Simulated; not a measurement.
# CuF2: further runs on the relaxed cell, part 3 of 4

This session takes CuF2 and sets out to repeat the electronic structure at other levels of theory.

DFT PBE+D3(BJ), scalar-relativistic, plane waves, PAW. Steps at another level of theory say so in their titles or inputs.

## Step 5: The same geometry with PBE+U+D3(BJ)

input.yaml

```yaml
crystal:
  lattice:
    - [3.3351924437, 0.0, 0.0282330002]
    - [0.0, 4.5692670086, 0.0]
    - [-2.760852326, 0.0, 4.611002079]
  atoms:
    - { symbol: Cu, position: [0.0, 0.0, 0.0], spin: 1.0 }
    - { symbol: Cu, position: [0.0, 0.5, 0.5], spin: 1.0 }
    - { symbol: F, position: [0.263077033, 0.3006634647, 0.2937017282] }
    - { symbol: F, position: [0.736922967, 0.8006634647, 0.2062982718] }
    - { symbol: F, position: [0.736922967, 0.6993365353, 0.7062982718] }
    - { symbol: F, position: [0.263077033, 0.1993365353, 0.7937017282] }
basis:
  ecutwfc: 420
kpoints:
  mp_grid: { grid: [12, 8, 8] }
  band_path:
    path:
      - [0.0, 0.0, 0.0]
      - [0.0, 0.5, 0.0]
      - [0.0, 0.5, 0.5]
      - [0.0, 0.0, 0.5]
      - [0.0, 0.0, 0.0]
      - [-0.5, 0.0, 0.5]
      - [-0.5, 0.5, 0.5]
      - [0.0, 0.5, 0.0]
      - [-0.5, 0.5, 0.0]
      - [-0.5, 0.0, 0.0]
      - [0.0, 0.0, 0.0]
    npoints: 14
hamiltonian:
  xc: pbe
  dispersion: d3bj
  hubbard: { sites: [{ species: Cu, l: d, u_eff: 4.0 }] }
scf:
  occupations: { method: gaussian, width: 0.1 }
  n_extra_bands: 15
output:
  forces: true
  stress: true
  eigenvalues: true
  populations: true
  dos: { projected: true, de: 0.02, nscf_kmesh: { grid: [18, 12, 12] } }
  bader: true
magnetization:
  spin_polarized: true
```

On the command line:

```bash
$ dft run input.yaml --threads 2 --pin off --max-ram 5120MiB --backend cpu --events-out ev --progress --plain --runs-dir out
```

What it wrote:

```text
Warning: RAYON_NUM_THREADS=2 ignored (pool sized by the plan → 2); use --threads N
Cu: projections on atomic orbitals take those of the free atom [Ne] 3s2 3p6 3d10 4s1, of charge +0.00 (hamiltonian.pseudopotentials.projection_atoms); the dataset's partial waves leave at most 2.0e-6 of an orbital's norm unspanned inside its sphere
F: projections on atomic orbitals take those of the free atom [He] 2s2 2p5, of charge +0.00 (hamiltonian.pseudopotentials.projection_atoms); the dataset's partial waves leave at most 1.6e-8 of an orbital's norm unspanned inside its sphere
scf.n_extra_bands = 15 over 33 filled bands (N_el = 66.0): the run solves 48 bands
Engine: dft, aarch64-unknown-linux-gnu
Pseudopotentials: kind: paw
Pseudopotential: Cu, paw, valence charge 19, recommended cutoff 420 eV (normal), Cu.paw
Pseudopotential: F, paw, valence charge 7, recommended cutoff 420 eV (normal), F.paw
Functional definition: PBE
  parameter kappa = 0.804
  parameter beta = 0.06672455060314922
  exchange = pbe_x(kappa = kappa, mu = beta*pi^2/3)
  correlation = pbe_c(beta = beta)
Crystal: 6 atoms, lattice volume = 70.625 Å³
Basis set: ecut = 420 eV, 1381 PW (Γ), exchange–correlation on 48×64×72 points (8 copies of the dense FFT grid, shifted against one another)
Bands: 48, of which v1, the nominal top of the filled ones, is band 33 counted from 1 (32 counted from 0)
Symmetry: 4 space group operations
Space group: P21/c (ITA 14), of the structure as read, at distance tolerance 4.1e-5 Å
Magnetic group: BNS 14.75 (UNI 82), of the structure as read, at distance tolerance 4.1e-5 Å
k-points: 250 of 768
Non-local potential: Cu, projectors of the file, l = 0: 3, l = 1: 2, l = 2: 3, l = 3: 1
Non-local potential: F, projectors of the file, l = 0: 2, l = 1: 2, l = 2: 1
PAW form: soft (Blöchl's): semilocal exchange-correlation on the pseudo side does not see the compensation charge
PAW one-centre angular grid: Cu, 590 points (default); XC on 64 Gauss nodes
PAW one-centre angular grid: F, 110 points (default); XC on 64 Gauss nodes
Initial density: superposition of atomic densities (chi_scale 0.1, normalization cell, long waves kept (reshape's long-wave potential 0.01 eV rms))
Starting moments: Σ|m| = 2 μB on 2 of 6 sites
Initial wavefunctions: pseudopotential atomic-orbital guess
Functional: x = pbe(κ = 0.804, μ = 0.2195149727645171), c = pbe(β = 0.06672455060314922)
SCF iter   1: F=—  HF=-16489.022245 eV  |F-HF|=—  |Δ(HF+E_count)|=         —  Δρ=2.09e-1 (↑8.14e-2 ↓2.09e-1)  dr2=4.03e1  dr2_m=4.10e0  M=0.365 μB ∫|m|=0.384 μB  β_m=0.30  ethr=3.10e-3  ⟨swp⟩=5.3  Hψ=90764  notcnv=0  defer=1454
preconditioner: auto → Kerker (q_TF=auto, 2.698 Å⁻¹)  [metal: Δε(μ)=0.000 eV  Ē_g=20.586 eV  σ=0.100 eV  W_gap=0.00  n_scr=22 (ndim 8)  ℏωp=31.2 eV  f_vac=0.132  D(μ)=8.46/eV (n_scr^D=120)]
spin=Collinear: Kerker preconditioning applied to the charge; magnetization (m = ρ↑ − ρ↓) channel mixes plain (no charge-response kernel on spin).
SCF iter   2: F=—  HF=-16480.575767 eV  |F-HF|=—  |Δ(HF+E_count)|=    8.45e0  Δρ=7.43e-2 (↑3.47e-2 ↓7.43e-2)  dr2=3.79e0  dr2_m=1.16e0  M=0.701 μB ∫|m|=0.719 μB  β_m=0.30  ethr=3.10e-3  ⟨swp⟩=3.1  Hψ=49911  notcnv=0  defer=4589
SCF iter   3: F=—  HF=-16479.833141 eV  |F-HF|=—  |Δ(HF+E_count)|=   7.43e-1  Δρ=3.14e-2 (↑2.56e-2 ↓3.14e-2)  dr2=6.19e-1  dr2_m=2.65e-1  M=0.990 μB ∫|m|=1.006 μB  β_m=0.30  ethr=3.10e-3  ⟨swp⟩=3.0  Hψ=41078  notcnv=0  defer=4614
SCF iter   4: F=—  HF=-16480.141097 eV  |F-HF|=—  |Δ(HF+E_count)|=   3.08e-1  Δρ=1.69e-2 (↑1.51e-2 ↓1.69e-2)  dr2=1.33e-1  dr2_m=9.80e-2  M=1.422 μB ∫|m|=1.438 μB  β_m=1.00  ethr=9.37e-4  ⟨swp⟩=2.5  Hψ=47653  notcnv=0  defer=4593
SCF iter   5: F=—  HF=-16480.585467 eV  |F-HF|=—  |Δ(HF+E_count)|=   4.44e-1  Δρ=3.17e-2 (↑1.13e-2 ↓3.17e-2)  dr2=3.27e-1  dr2_m=2.33e-1  M=1.867 μB ∫|m|=1.912 μB  β_m=1.00  ethr=2.02e-4  ⟨swp⟩=2.0  Hψ=36766  notcnv=0  defer=4593
SCF iter   6: F=—  HF=-16480.790861 eV  |F-HF|=—  |Δ(HF+E_count)|=   2.05e-1  Δρ=1.58e-2 (↑6.18e-3 ↓1.58e-2)  dr2=1.48e-1  dr2_m=2.35e-2  M=1.997 μB ∫|m|=2.064 μB  β_m=1.00  ethr=2.02e-4  ⟨swp⟩=2.5  Hψ=39207  notcnv=0  defer=4667
SCF iter   7: F=—  HF=-16481.020876 eV  |F-HF|=—  |Δ(HF+E_count)|=   2.30e-1  Δρ=3.78e-3 (↑3.33e-3 ↓3.78e-3)  dr2=1.19e-2  dr2_m=1.56e-4  M=2.000 μB ∫|m|=2.076 μB  β_m=0.30  ethr=2.02e-4  ⟨swp⟩=2.0  Hψ=32325  notcnv=0  defer=4667
Mixer restart at iter 7: flushing history
spin-set hold released at iteration 7 (site moments contracting): the magnetisation degrees of freedom join the quasi-Newton model from the next iteration; the mixer history was flushed
SCF iter   8: F=—  HF=-16481.186211 eV  |F-HF|=—  |Δ(HF+E_count)|=   1.65e-1  Δρ=7.74e-3 (↑2.08e-3 ↓7.74e-3)  dr2=3.69e-2  dr2_m=7.35e-3  M=2.000 μB ∫|m|=2.086 μB  β_m=0.65  ethr=1.81e-5  ⟨swp⟩=2.0  Hψ=43389  notcnv=0  defer=4667
SCF iter   9: F=—  HF=-16481.382802 eV  |F-HF|=—  |Δ(HF+E_count)|=   1.97e-1  Δρ=8.41e-3 (↑1.82e-3 ↓8.41e-3)  dr2=3.80e-2  dr2_m=1.31e-2  M=2.000 μB ∫|m|=2.094 μB  β_m=0.82  ethr=1.81e-5  ⟨swp⟩=2.0  Hψ=37166  notcnv=0  defer=4667
SCF iter  10: F=—  HF=-16481.437189 eV  |F-HF|=—  |Δ(HF+E_count)|=   5.44e-2  Δρ=4.09e-3 (↑2.32e-3 ↓4.09e-3)  dr2=2.12e-2  dr2_m=1.07e-3  M=2.000 μB ∫|m|=2.095 μB  β_m=0.75  ethr=1.81e-5  ⟨swp⟩=2.0  Hψ=38936  notcnv=0  defer=4727
SCF iter  11: F=—  HF=-16481.430270 eV  |F-HF|=—  |Δ(HF+E_count)|=   6.92e-3  Δρ=9.87e-4 (↑6.17e-4 ↓9.87e-4)  dr2=1.65e-3  dr2_m=9.26e-5  M=2.000 μB ∫|m|=2.091 μB  β_m=0.78  ethr=1.81e-5  ⟨swp⟩=2.0  Hψ=40645  notcnv=0  defer=4857
SCF iter  12: F=—  HF=-16481.430136 eV  |F-HF|=—  |Δ(HF+E_count)|=   1.34e-4  Δρ=3.76e-4 (↑2.68e-4 ↓3.76e-4)  dr2=1.79e-4  dr2_m=8.49e-6  M=2.000 μB ∫|m|=2.090 μB  β_m=0.89  ethr=2.50e-6  ⟨swp⟩=2.1  Hψ=30109  notcnv=0  defer=4863
SCF iter  13: F=—  HF=-16481.430190 eV  |F-HF|=—  |Δ(HF+E_count)|=   5.40e-5  Δρ=1.76e-4 (↑7.09e-5 ↓1.76e-4)  dr2=2.11e-5  dr2_m=3.62e-6  M=2.000 μB ∫|m|=2.090 μB  β_m=0.93  ethr=2.71e-7  ⟨swp⟩=2.0  Hψ=29631  notcnv=0  defer=4863
SCF iter  14: F=—  HF=-16481.430201 eV  |F-HF|=—  |Δ(HF+E_count)|=   1.12e-5  Δρ=6.54e-5 (↑2.50e-5 ↓6.54e-5)  dr2=4.11e-6  dr2_m=4.42e-7  M=2.000 μB ∫|m|=2.090 μB  β_m=0.96  ethr=3.20e-8  ⟨swp⟩=2.1  Hψ=33787  notcnv=0  defer=4863
SCF iter  15: F=—  HF=-16481.430206 eV  |F-HF|=—  |Δ(HF+E_count)|=   5.52e-6  Δρ=2.20e-5 (↑7.28e-6 ↓2.20e-5)  dr2=2.95e-7  dr2_m=5.92e-8  M=2.000 μB ∫|m|=2.090 μB  β_m=0.98  ethr=6.23e-9  ⟨swp⟩=2.0  Hψ=32320  notcnv=0  defer=4863
SCF iter  16: F=—  HF=-16481.430207 eV  |F-HF|=—  |Δ(HF+E_count)|=   8.70e-7  Δρ=1.07e-5 (↑5.57e-6 ↓1.07e-5)  dr2=1.39e-7  dr2_m=9.79e-9  M=2.000 μB ∫|m|=2.090 μB  β_m=0.99  ethr=1.52e-10  ⟨swp⟩=10.3  Hψ=135133  notcnv=0
SCF iter  17: F=-16481.430207 eV  HF=-16481.430207 eV  |F-HF|=7.16e-9  |Δ(HF+E_count)|=   1.20e-7  Δρ=5.15e-6 (↑2.27e-6 ↓5.15e-6)  dr2=2.19e-8  dr2_m=2.33e-9  M=2.000 μB ∫|m|=2.090 μB  ethr=1.52e-10  ⟨swp⟩=4.6  Hψ=76335  notcnv=0
SCF 1 converged in 17 iterations: F = -16481.430207 eV  dr2 = 2.19e-8
NSCF: frozen V_eff on 141 k-points
NSCF: frozen V_eff on 770 k-points
SCF converged after 17 iterations
Magnetization: 2.0000 μB (34.0000 up, 32.0000 down)
Absolute magnetization: 2.0566 μB (∫|ρ↑−ρ↓|, with the PAW one-centre terms)
Spin contamination: 0.0010 ħ² per cell (⟨S²⟩ above its minimum at these occupations)
Per-site moments (μB) at R_I (Å): [(0.7741315523130144, 0.7983742760258368), (0.7741315523130151, 0.7983742760258368), (0.10202420596135553, 0.7983742760258368), (0.1020242059613556, 0.7983742760258369), (0.1020242059613556, 0.7983742760258369), (0.10202420596135545, 0.7983742760258368)]
Free energy (F): -16481.430207 eV
Harris-Foulkes:  -16481.430207 eV  (|F-HF|=7.16e-9)
Internal energy: -16481.430207 eV  (E = F + TS)
E sigma→0 (E₀):  -16481.430207 eV
Fermi energy:    5.460029 eV
--- Per-component energies (eV) ---
  E_band       = -1252.192049
  E_kinetic    = 1411.692721
  E_local      = -12707.300385  (includes V_loc(G=0)·N_el)
  E_nonlocal   = 1074.030723
  E_hartree    = 5396.098829
  E_xc         = -492.185497
  E_vxc        = -631.967624  (∫ρ·V_xc dr)
  E_hubbard    = 0.946276  (on-site DFT+U / exact-exchange correction)
  E_vhub       = -34.895130  (the Hubbard potential's part of the band-sum identity)
  E_paw        = -4122.568889  (= ΣΔE_a)
  E_vpaw       = -1155.959367  (= ΣTr[D̂ρ^β])
  E_aug_tail   = 0.009175  (compensation charges beyond the density's cutoff)
  E_ewald      = -7041.297833
  E_disp       = -0.855328  (pairwise vdW)
  E_smearing   = -0.000000  (= −TS)
  E_closure    = 0.000000  (closes the sum)
  Σ components = -16481.430207   (vs F -16481.430207, Δ=0.00e0)
--- Forces (eV/Å), atoms counted from 1 ---
  atom   1  Cu     0.00000000     0.00000000     0.00000000
  atom   2  Cu     0.00000000     0.00000000     0.00000000
  atom   3  F     -0.04913427    -0.01594789    -0.02318635
  atom   4  F      0.04913427    -0.01594789     0.02318635
  atom   5  F      0.04913427     0.01594789     0.02318635
  atom   6  F     -0.04913427     0.01594789    -0.02318635
  max |Σ_I F_I| component: 0.00e0 eV/Å
--- Stress (GPa, compression-positive) ---
        0.823213       0.000000       0.347587
        0.000000      -0.129122      -0.000000
        0.347707      -0.000000      -0.007610
  P = ⅓ Tr σ = 0.2288 GPa (2.288 kbar)
--- Band table (eV; the first three rows and the last of 500) ---
  k-point 0 ↑: bands = ["-107.1084", "-107.1083", "-65.0301", "-65.0301", "-64.9477", "-64.9473", "-63.3690", "-63.3689", "-17.2531", "-16.5427", "-16.5205", "-16.5047", "-1.9160", "-1.5733", "-0.5346", "-0.2518", "-0.0456", "0.8723", "1.0915", "1.0952", "1.1997", "1.5020", "1.5176", "1.6500", "1.7815", "2.2575", "2.6626", "3.0617", "3.0654", "3.2515", "3.5212", "4.1459", "4.1947", "4.6077", "8.9551", "14.4805", "14.6940", "15.1188", "18.6000", "19.1909", "19.6909", "19.7322", "20.2159", "21.7549", "22.8737", "24.6993", "27.5951", "27.6633"]
  k-point 1 ↑: bands = ["-107.1084", "-107.1083", "-65.0301", "-65.0301", "-64.9477", "-64.9473", "-63.3690", "-63.3689", "-17.2284", "-16.5796", "-16.5127", "-16.5053", "-1.8680", "-1.4898", "-0.5197", "-0.2784", "-0.0298", "0.6669", "0.9109", "1.1123", "1.2126", "1.4413", "1.4769", "1.7762", "2.0231", "2.2682", "2.6889", "2.9904", "3.1074", "3.2325", "3.4861", "4.1164", "4.1772", "4.5540", "9.1722", "14.1793", "14.5689", "15.4401", "18.7797", "18.9665", "19.5713", "19.9118", "20.4237", "21.9917", "22.7711", "24.7484", "27.1710", "27.2124"]
  k-point 2 ↑: bands = ["-107.1084", "-107.1083", "-65.0301", "-65.0301", "-64.9476", "-64.9474", "-63.3690", "-63.3690", "-17.1575", "-16.6645", "-16.5092", "-16.5067", "-1.7278", "-1.2507", "-0.6222", "-0.2214", "0.0139", "0.4870", "0.5293", "0.9235", "1.0104", "1.3485", "1.7964", "1.9429", "2.1624", "2.4635", "2.7250", "2.8642", "3.1386", "3.2842", "3.3849", "4.0457", "4.1293", "4.3962", "9.7562", "13.3672", "14.8161", "15.6855", "18.6738", "19.0322", "19.5411", "20.2824", "20.8931", "22.4141", "22.5057", "24.8666", "26.0660", "26.4924"]
  k-point 249 ↓: bands = ["-106.0602", "-106.0602", "-63.6661", "-63.6661", "-63.6439", "-63.6439", "-62.9993", "-62.9993", "-16.4688", "-16.4688", "-16.4124", "-16.4124", "-0.3893", "-0.3893", "0.5126", "0.5126", "0.6324", "0.6324", "1.3459", "1.3459", "1.6576", "1.6576", "2.1741", "2.1741", "2.5206", "2.5206", "2.9769", "2.9769", "3.4856", "3.4856", "3.7145", "3.7145", "7.0511", "7.0511", "14.4020", "14.4020", "15.2061", "15.2061", "18.5942", "18.5942", "19.1915", "19.1915", "20.5786", "20.5786", "21.8276", "21.8276", "25.9115", "25.9115"]
Occupation matrices written to <dir>
--- Löwdin populations: 6 sites ---
  site symbol       q [e]    m [muB]
     0     Cu     17.6295     0.7423
     1     Cu     17.6295     0.7423
     2      F      7.6177     0.1241
     3      F      7.6177     0.1241
     4      F      7.6177     0.1241
     5      F      7.6177     0.1241
  spilling = 0.004090 (of n_electrons = 66.000000)
--- Bader charges: 6 sites ---
  site symbol  charge [e]  shift [e]    m [muB]
     0     Cu      1.3863     0.0047     0.7878
     1     Cu      1.3863     0.0047     0.7878
     2      F     -0.6931     0.0024     0.1061
     3      F     -0.6931     0.0024     0.1061
     4      F     -0.6931     0.0024     0.1061
     5      F     -0.6931     0.0024     0.1061
  estimated error of the sums over rays = 2.4e-4 e
```

Wall time 3.8 min (2 threads of Arm Neoverse V1, shared host); peak memory 2.9 GiB.

Site by site:

```
atom  moment in the atom's sphere (μB)  Löwdin electrons  Bader charge (e)  Bader volume (Å³)
 Cu1                              0.77             17.63             +1.39                9.6
 Cu2                              0.77             17.63             +1.39                9.6
  F3                              0.10              7.62             -0.69               12.8
  F4                              0.10              7.62             -0.69               12.8
  F5                              0.10              7.62             -0.69               12.8
  F6                              0.10              7.62             -0.69               12.8
```

The Löwdin counts miss 0.27 of the 66 electrons, which the atomic orbitals do not span, so they are no charges.

bands.tsv at the labelled points (eV, zero at the valence-band top; the bands nearest the gap):

```tsv
point	band 31 dn	band 33 up	band 34 up	band 32 dn	band 33 dn	band 34 dn	band 35 up	band 35 dn
Γ	-0.60	-0.44	-0.03	-0.04	1.73	2.94	4.32	4.43
Z	-0.31	-0.57	-0.57	-0.31	2.35	2.35	6.91	7.06
D	-0.33	-0.45	-0.45	-0.33	2.02	2.02	8.04	8.27
B	-0.29	-0.61	-0.61	-0.29	2.32	2.32	6.86	7.00
Γ	-0.60	-0.44	-0.03	-0.04	1.73	2.94	4.32	4.43
A	-0.86	-1.32	-1.32	-0.86	2.03	2.03	8.64	8.81
E	-0.93	-0.21	-0.21	-0.93	2.41	2.41	9.55	9.76
Z	-0.31	-0.57	-0.57	-0.31	2.35	2.35	6.91	7.06
C2	-0.80	-0.82	-0.82	-0.80	2.27	2.27	9.05	9.23
Y2	-0.90	-0.36	0.00	-0.54	1.83	2.94	8.87	9.06
Γ	-0.60	-0.44	-0.03	-0.04	1.73	2.94	4.32	4.43
```

Highest filled and lowest empty level along the path:

```
distance (1/Å)  highest filled (eV)  lowest empty (eV)
          0.00                -0.03               1.73
          0.20                -0.06               1.79
          0.39                -0.14               1.96
          0.59                -0.25               2.21
          0.78                -0.31               2.33
          0.98                -0.31               2.21
          1.17                -0.32               2.08
          1.37                -0.33               2.02
          1.56                -0.32               2.08
          1.76                -0.30               2.20
          1.95                -0.29               2.31
          2.15                -0.25               2.19
          2.34                -0.16               1.94
          2.54                -0.07               1.78
          2.73                -0.03               1.73
          3.00                -0.18               1.70
          3.27                -0.62               1.73
          3.55                -0.84               1.90
          3.78                -0.87               2.05
          3.98                -0.69               2.19
          4.17                -0.34               2.34
          4.37                -0.21               2.41
          4.64                -0.31               2.39
          4.91                -0.52               2.35
          5.18                -0.35               2.35
          5.47                -0.36               2.35
          5.79                -0.58               2.34
          6.10                -0.70               2.30
          6.41                -0.80               2.27
          6.61                -0.54               2.03
          6.80                -0.21               1.89
          7.00                -0.02               1.83
          7.25                -0.01               1.80
          7.57                -0.05               1.70
          7.88                -0.06               1.69
          8.19                -0.03               1.73
```

Counts of states by energy window (eV from the valence-band top), total and by projection:

```
from  to  total  Cu 3d  F 2p
  -6  -5   2.77   0.96  1.61
  -5  -4   6.75   2.96  3.62
  -4  -3   9.09   4.60  4.32
  -3  -2   7.63   4.33  3.12
  -2  -1  10.18   2.97  7.05
  -1   0   4.44   1.77  2.59
   0   1   0.00   0.00  0.00
   1   2   0.48   0.38  0.08
   2   3   1.52   1.11  0.37
   3   4   0.00   0.00  0.00
   4   5   0.05   0.00  0.00
   5   6   0.24   0.00  0.02
   6   7   0.45   0.00  0.06
```

A further 25 or so states lie below the table's range.

[end of part 3 of 4]
